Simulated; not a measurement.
# ZnW7: one candidate of a structure search

The task: take a trial cell of ZnW7 to zero force and stress.

Program: an electronic-structure code. Level of theory: DFT PBE, scalar-relativistic, plane waves, PAW. These are calculated values, not measurements.

**1. Starting point**

The structure is cubic, space group P-43m (No. 215). Conventional cell: a = 5.611 Å, b = 5.611 Å, c = 5.611 Å, α = 90.00°, β = 90.00°, γ = 90.00°. Zn (site symmetry -43m) has 4 W at 2.45 Å in its first shell of neighbours. Around W (site symmetry 3m) lie 3 W at 2.42 Å and 1 Zn at 2.45 Å. W (site symmetry -42m) has 4 W at 2.42 Å in its first shell of neighbours.

Structure file:

```
CELL_PARAMETERS angstrom
5.61082 0.00000 0.00000
0.00000 5.61082 0.00000
0.00000 0.00000 5.61082
ATOMIC_POSITIONS crystal
Zn 0.00000 0.00000 0.00000
W 0.25262 0.25262 0.25262
W 0.00000 0.50000 0.50000
W 0.50000 0.50000 0.00000
W 0.50000 0.00000 0.50000
W 0.74738 0.25262 0.74738
W 0.74738 0.74738 0.25262
W 0.25262 0.74738 0.74738
```

Recipe of the guess: species swapped into a database cell of Si7Ge (P-43m, No. 215), with W on the Si sites and Zn on the Ge sites. The dimensions are guesses.

**2. Probe: one point on a coarse mesh**

The input, input.yaml:

```yaml
crystal:
  lattice:
    - [5.61082315, 0.0, 0.0]
    - [0.0, 5.61082315, 0.0]
    - [0.0, 0.0, 5.61082315]
  atoms:
    - { symbol: Zn, position: [0.0, 0.0, 0.0] }
    - { symbol: W, position: [0.25261521, 0.25261521, 0.25261521] }
    - { symbol: W, position: [0.0, 0.5, 0.5] }
    - { symbol: W, position: [0.5, 0.5, 0.0] }
    - { symbol: W, position: [0.5, 0.0, 0.5] }
    - { symbol: W, position: [0.74738479, 0.25261521, 0.74738479] }
    - { symbol: W, position: [0.74738479, 0.74738479, 0.25261521] }
    - { symbol: W, position: [0.25261521, 0.74738479, 0.74738479] }
basis:
  ecutwfc: 420
kpoints:
  mp_grid: { grid: [4, 4, 4] }
hamiltonian:
  xc: pbe
scf:
  occupations: { method: gaussian, width: 0.1 }
  lower_state_search: "off"
output:
  forces: true
  stress: true
  eigenvalues: true
```

Started as:

```console
$ dft run input.yaml --threads 1 --pin off --max-ram 2560MiB --backend cpu --events-out ev --progress --plain --runs-dir out
```

Output (excerpt; [...] marks lines left out):

```text
Warning: RAYON_NUM_THREADS=1 ignored (pool sized by the plan → 1); use --threads N
[...]
Pseudopotentials: kind: paw
Pseudopotential: Zn, paw, valence charge 12, recommended cutoff 420 eV (normal), Zn.paw
Pseudopotential: W, paw, valence charge 14, recommended cutoff 420 eV (normal), W.paw
Functional definition: PBE
[...]
Crystal: 8 atoms, lattice volume = 176.636 Å³
Basis set: ecut = 420 eV, 3407 PW (Γ), exchange–correlation on 80×80×80 points (8 copies of the dense FFT grid, shifted against one another)
Bands: 66, of which v1, the nominal top of the filled ones, is band 55 counted from 1 (54 counted from 0)
Symmetry: 24 space group operations
Space group: P-43m (ITA 215), of the structure as read, at distance tolerance 5.6e-5 Å
[...]
Entropy (-TS):   -0.088655 eV (-11.082 meV/atom)
Fermi energy:    13.360082 eV
[...]
--- Forces (eV/Å), atoms counted from 1 ---
  atom   1  Zn    -0.00000000     0.00000000    -0.00000000
  atom   2  W     -0.39980083    -0.39980083    -0.39980083
  atom   3  W     -0.00000000    -0.00000000    -0.00000000
  atom   4  W     -0.00000000    -0.00000000     0.00000000
  atom   5  W     -0.00000000     0.00000000     0.00000000
  atom   6  W      0.39980083    -0.39980083     0.39980083
  atom   7  W      0.39980083     0.39980083    -0.39980083
  atom   8  W     -0.39980083     0.39980083     0.39980083
[...]
--- Stress (GPa, compression-positive) ---
       14.105130       0.000000       0.000000
        0.000000      14.105130       0.000000
        0.000000      -0.000000      14.105130
  P = ⅓ Tr σ = 14.1051 GPa (141.051 kbar)
--- Band table (eV; the first three rows and the last of 10) ---
[...]
```

Wall time 6.4 s (1 thread of Intel Xeon at 2.80GHz (Skylake/Cascade Lake), shared host); peak memory 0.46 GiB.

Read-out: pressure 14.1 GPa, largest force 0.69 eV/Å, gap on this mesh none (metal). A guess like this is first relaxed loosely on the coarse mesh.

(Part 1 of 4 ends here.)
